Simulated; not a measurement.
# CsDyPt: from a guess to a relaxed structure, part 3 of 3

Where does this trial cell of CsDyPt go when cell and atoms are let free?

DFT PBE, scalar-relativistic, plane waves, PAW; 4f electrons in the core of a trivalent norm-conserving potential. The steps go on from the part before.

## 4. Relaxing again on a mesh for the new cell

File input.yaml:

```yaml
crystal:
  lattice:
    - [5.3296207201, 3.1e-09, 0.0]
    - [-2.6648103628, 4.6155869346, 0.0]
    - [0.0, 0.0, 3.3703292335]
  atoms:
    - { symbol: Cs, position: [0.3333333333, 0.6666666667, 0.5] }
    - { symbol: Dy, position: [0.6666666667, 0.3333333333, 0.0] }
    - { symbol: Pt, position: [0.0, 0.0, 0.5] }
basis:
  ecutwfc: 630
kpoints:
  mp_grid: { grid: [12, 12, 14] }
hamiltonian:
  xc: pbe
  pseudopotentials:
    kind: paw
    paw: { Dy: "pseudopotentials/pbe/nc/lanthanide_3plus/Dy.nc.paw" }
scf:
  occupations: { method: gaussian, width: 0.1 }
output:
  forces: true
  stress: true
  eigenvalues: true
  write_density: true
  write_potential: true
  elf: true
  volumetric_format: npy
relax:
  adjacent_minimum: "off"
  f_tol: 0.01
  max_steps: 80
  cell: { stress_tol: 0.05 }
```

Started as:

```console
$ dft run input.yaml --threads 1 --pin off --max-ram 2560MiB --backend cpu --events-out ev --progress --plain --runs-dir out
```

What it wrote:

```text
Warning: RAYON_NUM_THREADS=1 ignored (pool sized by the plan → 1); use --threads N
Dy: read from a norm-conserving record beside PAW files; such a site has no one-centre terms, and under a hybrid no exact exchange with its core (scaled_semilocal), whatever hamiltonian.pseudopotentials.frozen_core_exchange says
Engine: dft, x86_64-unknown-linux-gnu
Pseudopotentials: kind: paw
Pseudopotential: Cs, paw, valence charge 9, recommended cutoff 420 eV (normal), Cs.paw
Pseudopotential: Dy, nc, valence charge 11, recommended cutoff 625.861884 eV (normal), <dir>
Pseudopotential: Pt, paw, valence charge 18, recommended cutoff 420 eV (normal), Pt.paw
Functional definition: PBE
  parameter kappa = 0.804
  parameter beta = 0.06672455060314922
  exchange = pbe_x(kappa = kappa, mu = beta*pi^2/3)
  correlation = pbe_c(beta = beta)
Crystal: 3 atoms, lattice volume = 82.908 Å³
Basis set: ecut = 630 eV, 2941 PW (Γ), exchange–correlation on 90×90×60 points (8 copies of the dense FFT grid, shifted against one another)
Bands: 23, of which v1, the nominal top of the filled ones, is band 19 counted from 1 (18 counted from 0)
Symmetry: 12 space group operations
Space group: P-6m2 (ITA 187), of the structure as read, at distance tolerance 4.4e-5 Å
k-points: 152 of 2016 (time reversal used)
Non-local potential: Cs, projectors of the file, l = 0: 3, l = 1: 2, l = 2: 2, l = 3: 2
Non-local potential: Dy, projectors of the file, l = 0: 2, l = 1: 2, l = 2: 2, l = 3: 1
Non-local potential: Pt, projectors of the file, l = 0: 3, l = 1: 2, l = 2: 2, l = 3: 1
PAW form: soft (Blöchl's): semilocal exchange-correlation on the pseudo side does not see the compensation charge
PAW one-centre angular grid: Cs, 194 points (default); XC on 64 Gauss nodes
PAW one-centre angular grid: Pt, 590 points (default); XC on 64 Gauss nodes
Initial density: superposition of atomic densities (chi_scale 0.1, normalization cell, long waves kept (reshape's long-wave potential 0.00 eV rms))
Initial wavefunctions: pseudopotential atomic-orbital guess
Functional: x = pbe(κ = 0.804, μ = 0.2195149727645171), c = pbe(β = 0.06672455060314922)
SCF iter   1: F=—  HF=-19387.893867 eV  |F-HF|=—  |Δ(HF+E_count)|=         —  Δρ=3.08e-1  dr2=2.18e2  ethr=3.10e-3  ⟨swp⟩=6.9  Hψ=17620  notcnv=0
preconditioner: auto → Kerker (q_TF=auto, 2.396 Å⁻¹)  [metal: Δε(μ)=0.003 eV  Ē_g=5.630 eV  σ=0.100 eV  W_gap=0.02  n_scr=26 (ndim 8)  ℏωp=18.2 eV  f_vac=0.000  D(μ)=5.14/eV (n_scr^D=56)]
SCF iter   2: F=—  HF=-19374.037182 eV  |F-HF|=—  |Δ(HF+E_count)|=    1.39e1  Δρ=5.34e-2  dr2=4.72e0  ethr=3.10e-3  ⟨swp⟩=4.9  Hψ=11061  notcnv=0  defer=8
SCF iter   3: F=—  HF=-19373.550762 eV  |F-HF|=—  |Δ(HF+E_count)|=   4.86e-1  Δρ=2.14e-2  dr2=7.30e-1  ethr=3.10e-3  ⟨swp⟩=3.1  Hψ=6710  notcnv=0  defer=4
SCF iter   4: F=—  HF=-19373.413128 eV  |F-HF|=—  |Δ(HF+E_count)|=   1.38e-1  Δρ=5.72e-3  dr2=6.32e-2  ethr=1.92e-3  ⟨swp⟩=3.9  Hψ=7192  notcnv=0  defer=1
SCF iter   5: F=—  HF=-19373.397976 eV  |F-HF|=—  |Δ(HF+E_count)|=   1.52e-2  Δρ=2.49e-3  dr2=6.30e-3  ethr=1.66e-4  ⟨swp⟩=3.1  Hψ=7109  notcnv=0
SCF iter   6: F=—  HF=-19373.397224 eV  |F-HF|=—  |Δ(HF+E_count)|=   7.53e-4  Δρ=5.28e-4  dr2=1.53e-4  ethr=1.66e-5  ⟨swp⟩=2.8  Hψ=6495  notcnv=0
SCF iter   7: F=—  HF=-19373.397232 eV  |F-HF|=—  |Δ(HF+E_count)|=   7.97e-6  Δρ=1.65e-4  dr2=3.30e-5  ethr=4.03e-7  ⟨swp⟩=3.2  Hψ=7455  notcnv=0
SCF iter   8: F=—  HF=-19373.397229 eV  |F-HF|=—  |Δ(HF+E_count)|=   2.37e-6  Δρ=4.99e-5  dr2=2.89e-6  ethr=8.69e-8  ⟨swp⟩=2.5  Hψ=5372  notcnv=0
SCF iter   9: F=-19373.397229 eV  HF=-19373.397229 eV  |F-HF|=2.09e-8  |Δ(HF+E_count)|=   1.97e-7  Δρ=8.80e-6  dr2=6.76e-8  ethr=2.63e-10  ⟨swp⟩=15.0  Hψ=37123  notcnv=0
SCF 1 converged in 9 iterations: F = -19373.397229 eV  dr2 = 6.76e-8
relax step   1: F+E_penalty+E_count = -19373.39722917 eV  Δ(F+E_penalty+E_count) = +0.000e0 eV  max|allowed force component| = 1.431e-17 eV/Å  Δτ_max = 0.0000 Å  P = +0.062 GPa  Ω = 82.908 Å³  (9 SCF iters, dr2 threshold 1.00e-7 eV, accepted)
Crystal: 3 atoms, lattice volume = 83.035 Å³
Initial density: handed on by an earlier stage of this run
Initial wavefunctions: those handed on with the density
iter 1 solved again at ethr=6.17e-7 eV; its pass at ethr=3.10e-3 eV (dr2=2.35e-4 eV) is discarded
SCF iter   1: F=—  HF=-19373.397252 eV  |F-HF|=—  |Δ(HF+E_count)|=         —  Δρ=3.25e-4  dr2=2.50e-4  ethr=6.17e-7  ⟨swp⟩=2.5  Hψ=19442  notcnv=0
preconditioner: auto → Kerker (q_TF=auto, 2.395 Å⁻¹)  [metal: Δε(μ)=0.001 eV  Ē_g=5.861 eV  σ=0.100 eV  W_gap=0.01  n_scr=26 (ndim 8)  ℏωp=18.2 eV  f_vac=0.000  D(μ)=3.43/eV (n_scr^D=32)]
SCF iter   2: F=—  HF=-19373.397228 eV  |F-HF|=—  |Δ(HF+E_count)|=   2.45e-5  Δρ=1.36e-4  dr2=1.83e-5  ethr=6.17e-7  ⟨swp⟩=2.0  Hψ=4509  notcnv=0
SCF iter   3: F=—  HF=-19373.397226 eV  |F-HF|=—  |Δ(HF+E_count)|=   1.54e-6  Δρ=5.04e-5  dr2=3.94e-6  ethr=4.83e-8  ⟨swp⟩=2.7  Hψ=6118  notcnv=0
SCF iter   4: F=—  HF=-19373.397225 eV  |F-HF|=—  |Δ(HF+E_count)|=   6.68e-7  Δρ=9.39e-6  dr2=2.01e-7  ethr=1.04e-8  ⟨swp⟩=2.7  Hψ=6462  notcnv=0
SCF iter   5: F=—  HF=-19373.397225 eV  |F-HF|=—  |Δ(HF+E_count)|=   5.27e-8  Δρ=3.73e-6  dr2=2.96e-8  ethr=5.29e-10  ⟨swp⟩=2.7  Hψ=5279  notcnv=0
SCF iter   6: F=-19373.397225 eV  HF=-19373.397225 eV  |F-HF|=7.93e-10  |Δ(HF+E_count)|=   5.91e-9  Δρ=1.29e-6  dr2=1.66e-9  ethr=3.29e-11  ⟨swp⟩=12.2  Hψ=27430  notcnv=0
SCF 2 converged in 6 iterations: F = -19373.397225 eV  dr2 = 1.66e-9
relax step   2: F+E_penalty+E_count = -19373.39722535 eV  Δ(F+E_penalty+E_count) = +3.820e-6 eV  max|allowed force component| = 3.778e-17 eV/Å  Δτ_max = 0.0000 Å  P = +0.001 GPa  Ω = 83.035 Å³  energy of the carried Pulay correction = -2.989e-5 eV  (6 SCF iters, dr2 threshold 1.25e-8 eV, accepted)
Initial wavefunctions: pseudopotential atomic-orbital guess (no wavefunctions were taken with the density)
iter 1 solved again at ethr=1.96e-7 eV; its pass at ethr=3.10e-3 eV (dr2=7.45e-5 eV) is discarded
SCF iter   1: F=—  HF=-19373.397250 eV  |F-HF|=—  |Δ(HF+E_count)|=         —  Δρ=2.51e-5  dr2=9.25e-9  ethr=1.96e-7  ⟨swp⟩=5.7  Hψ=30747  notcnv=0
eigensolver tolerance schedule: the retry pair's looser diagonalisation over-reported the residual by 8056.87 of it (diagonalisation noise at 1.04 of the residual, at the tolerance the schedule requests for it); recorded, not acted on — ethr = c·dr2/N_el stays at c = 1.0e-1
preconditioner: auto → Kerker (q_TF=auto, 2.395 Å⁻¹)  [metal: Δε(μ)=0.004 eV  Ē_g=5.856 eV  σ=0.100 eV  W_gap=0.02  n_scr=26 (ndim 8)  ℏωp=18.2 eV  f_vac=0.000  D(μ)=3.43/eV (n_scr^D=32)]
SCF iter   2: F=—  HF=-19373.397255 eV  |F-HF|=—  |Δ(HF+E_count)|=   4.17e-6  Δρ=1.27e-5  dr2=2.58e-9  ethr=2.43e-11  ⟨swp⟩=4.8  Hψ=11007  notcnv=0
SCF iter   3: F=—  HF=-19373.397256 eV  |F-HF|=—  |Δ(HF+E_count)|=   1.41e-6  Δρ=1.24e-6  dr2=1.46e-10  ethr=6.79e-12  ⟨swp⟩=2.8  Hψ=6178  notcnv=0
SCF iter   4: F=—  HF=-19373.397256 eV  |F-HF|=—  |Δ(HF+E_count)|=   1.23e-8  Δρ=2.28e-7  dr2=4.83e-11  ethr=1.00e-12  ⟨swp⟩=10.8  Hψ=22999  notcnv=0
SCF iter   5: F=—  HF=-19373.397256 eV  |F-HF|=—  |Δ(HF+E_count)|=  1.35e-10  Δρ=1.82e-7  dr2=4.77e-11  ethr=1.00e-12  ⟨swp⟩=7.8  Hψ=18497  notcnv=0
SCF iter   6: F=-19373.397256 eV  HF=-19373.397256 eV  |F-HF|=3.64e-12  |Δ(HF+E_count)|=  1.09e-11  Δρ=6.25e-8  dr2=1.53e-12  ethr=1.00e-12  ⟨swp⟩=6.5  Hψ=18404  notcnv=0
SCF 3 converged in 6 iterations: F = -19373.397256 eV  dr2 = 1.53e-12
relax step   3: F+E_penalty+E_count = -19373.39725604 eV  Δ(F+E_penalty+E_count) = -3.069e-5 eV  max|allowed force component| = 2.641e-17 eV/Å  Δτ_max = 0.0000 Å  P = +0.002 GPa  Ω = 83.035 Å³  stress off target by 2.41e-3 GPa  SCF on the basis re-selected at this cell (its energy is not comparable with the rows above)  (6 SCF iters)
basis re-selected at this cell: Δ(F+E_penalty+E_count) = -3.069e-5 eV, ΔP = +0.001 GPa vs the last step (what re-selecting the basis moved, of the pressure what is left beyond the Pulay correction that the steps carried, after the strain that the cell walked since its last selection, with what the two solves' SCF thresholds leave and, on support functions, any second-order correction that the steps lacked; it is no measure of the basis error at this ecutwfc). This SCF's stress stands 2.41e-3 GPa from its target on what of the cell is left free (relax.cell.stress_tol is 5.00e-2 GPa) and its largest allowed force component is 2.64e-17 eV/Å (relax.f_tol is 1.00e-2 eV/Å): within both
SCF converged after 6 iterations
Free energy (F): -19373.397256 eV
Harris-Foulkes:  -19373.397256 eV  (|F-HF|=3.64e-12)
Internal energy: -19373.380081 eV  (E = F + TS)
E sigma→0 (E₀):  -19373.388669 eV
Entropy (-TS):   -0.017175 eV (-5.725 meV/atom)
Fermi energy:    12.687144 eV
--- Per-component energies (eV) ---
  E_band       = -410.005808
  E_kinetic    = 1070.261355
  E_local      = -3197.489193  (includes V_loc(G=0)·N_el)
  E_nonlocal   = 255.632438
  E_hartree    = 1201.700949
  E_xc         = -734.162369
  E_vxc        = -630.747134  (∫ρ·V_xc dr)
  E_paw        = -14521.724365  (= ΣΔE_a)
  E_vpaw       = -311.065240  (= ΣTr[D̂ρ^β])
  E_aug_tail   = 0.000076  (compensation charges beyond the density's cutoff)
  E_ewald      = -3447.598973
  E_smearing   = -0.017175  (= −TS)
  E_closure    = -0.000000  (closes the sum)
  Σ components = -19373.397256   (vs F -19373.397256, Δ=0.00e0)
--- Forces (eV/Å), atoms counted from 1 ---
  atom   1  Cs     0.00000000     0.00000000     0.00000000
  atom   2  Dy     0.00000000     0.00000000     0.00000000
  atom   3  Pt     0.00000000    -0.00000000     0.00000000
  max |Σ_I F_I| component: 4.16e-17 eV/Å
--- Stress (GPa, compression-positive) ---
        0.002410      -0.000000       0.000000
        0.000000       0.002410       0.000000
        0.000000       0.000000       0.001140
  P = ⅓ Tr σ = 0.0020 GPa (0.020 kbar)
--- Band table (eV; the first three rows and the last of 152) ---
  k-point 0: bands = ["-85.1279", "-39.3943", "-39.3943", "-39.2689", "-36.0112", "-11.8470", "-11.8470", "-11.3357", "-10.4990", "2.3319", "2.3319", "4.2639", "7.5196", "9.4386", "10.3665", "10.3665", "10.7327", "10.7327", "12.0544", "12.7609", "12.7609", "14.2786", "15.0767"]
  k-point 1: bands = ["-85.1279", "-39.3942", "-39.3942", "-39.2700", "-36.0095", "-11.8438", "-11.8438", "-11.3677", "-10.4717", "2.3556", "2.3556", "4.0358", "7.6304", "9.5157", "10.3475", "10.3475", "10.6652", "10.6652", "12.1965", "12.7731", "12.7731", "14.5461", "14.9614"]
  k-point 2: bands = ["-85.1278", "-39.3940", "-39.3940", "-39.2732", "-36.0049", "-11.8348", "-11.8348", "-11.4543", "-10.3963", "2.4233", "2.4233", "3.4631", "7.9339", "9.7233", "10.2584", "10.2584", "10.5314", "10.5314", "12.6067", "12.7661", "12.7661", "14.6966", "14.6966"]
  k-point 151: bands = ["-85.1274", "-39.3926", "-39.3925", "-39.2917", "-35.9778", "-11.8834", "-11.7883", "-11.7846", "-9.9689", "1.0829", "2.6335", "2.9425", "9.1253", "9.8493", "9.8814", "10.0818", "10.6746", "11.9173", "12.0023", "12.7075", "13.3273", "13.7838", "14.3120"]
--- Relaxed structure (2 steps of the walk, 2 accepted, 1 SCFs on fresh bases) ---
  F+E_penalty+E_count = -19373.39725604 eV   max|allowed force component| = 2.641e-17 eV/Å   (the final SCF, on the basis selected at the relaxed cell)
  cell:  # Å, volume = 83.0349 Å³
    - [5.332781873847204, 3.139574121777799e-9, 5.447910906986112e-29]
    - [-2.6663909396425534, 4.618324574023074, 8.013907645864222e-20]
    - [0.0, 5.851803377612757e-20, 3.3714926943157537]
  atoms:
    - { symbol: Cs, position: [0.33333333333333337, 0.6666666666666667, 0.5] }
    - { symbol: Dy, position: [0.6666666666666667, 0.33333333333333337, 3.009265538105056e-36] }
    - { symbol: Pt, position: [3.912045199536573e-35, -5.040519776325969e-35, 0.5] }
```

Run time: 8.5 min. Hardware: 1 thread of AMD EPYC (Zen 3), shared host; peak memory 0.72 GiB.

The steps of the relaxation:

| step | energy from step 1 (eV/cell) | largest force component (eV/Å) | pressure (GPa) | volume (Å³) |
| --- | --- | --- | --- | --- |
| 1 | 0.0000 | 0.0000 | 0.06 | 82.91 |
| 2 | 0.0000 | 0.0000 | 0.00 | 83.03 |
| 3 | 0.0000 | 0.0000 | 0.00 | 83.03 |

Step 1 is the start. Step 3 repeats the geometry before it on a plane-wave basis chosen anew for that cell, so its energy need not be comparable with the rows above.

|  | before | after | change |
| --- | --- | --- | --- |
| a (Å) | 5.330 | 5.333 | +0.1 % |
| b (Å) | 5.330 | 5.333 | +0.1 % |
| c (Å) | 3.370 | 3.371 | 0.0 % |
| volume (Å³/atom) | 27.64 | 27.68 | +0.2 % |
| shortest distance (Å) | 3.077 | 3.079 | +0.1 % |
| space group (0.01 Å) | P-6m2 | P-6m2 | same |

Forces and stress were held to the start's 12 operations: a distortion of lower symmetry was not tested.

Density in a lattice plane of the grid's cell (edges 5.33 and 5.33 Å, at 0.500 of the third edge), which holds Cs and Pt.

Ten even steps from ' ' (0.09 e/Å³) to '@' (11.84 e/Å³):
```
%%**--..                                ..==##%%
++--..                                  ::--++**
..                                      ..::::::
                                                
                                                
                                                
                                                
                                                
                                                
                                                
                                                
                                                
                                                
                                                
                                                
                                                
..::::::..                                      
++**++--::                                  ..--
%%%%##==..                                ..--**
@@@@**--..                              ..--**@@
```
Columns run along the first of these edges and rows up along the second, over one cell in 24 and 20 even steps from the bottom left corner. Atoms in the plane (fractional): Cs at (0.33, 0.67), Pt at (0.00, 1.00).

ELF in the same plane.

Ten even steps from '0' (0.00) to '9' (0.87):
```
776533212356553212345777
765322236899875212345677
543222489999986312345666
432235898889996312334444
322368973247996212333433
212699610027985212344433
125898300159974223344432
147997312599852123444332
258998668998632234444321
258999999985322334443321
246888887642223344443321
123455543222233444443321
111222221223344444443322
222222222334444444444332
333333333444444444444433
444443344444444444444433
566654344444333334444444
777654444332222233344456
777654333222111223334567
777653322122222122335677
```
Columns run along the first of these edges and rows up along the second, over one cell in 24 and 20 even steps from the bottom left corner. Atoms in the plane (fractional): Cs at (0.33, 0.67), Pt at (0.00, 1.00).

Both are smooth fields of the valence electrons: close to the nuclei they are not physical.

## 5. What came out

What follows sums up all 3 parts. Changes of volume or cell count from the first structure of part 1.

| quantity | value |
| --- | --- |
| symmetry at the end (tolerance 0.05 Å) | space group P-6m2 (No. 187) |
| conventional cell | a = 5.333 Å, b = 5.333 Å, c = 3.371 Å, α = 90.00°, β = 90.00°, γ = 120.00° |
| volume | 27.68 Å³/atom |
| energy over the elements | +0.51 eV/atom |
| gap on the mesh | none (metal) |

The space group P-6m2 (No. 187) is kept, and the volume per atom shrinks by 18.4 % from the first guess. The formation energy is positive, so the separate elements lie lower. No finished test with a distortion of lower symmetry is shown, so the end may be a saddle point. Spin-orbit coupling is left out for Dy, Pt. The lanthanide's 4f electrons sit in the core of its potential, so it is trivalent by construction and shows no f bands or moments.

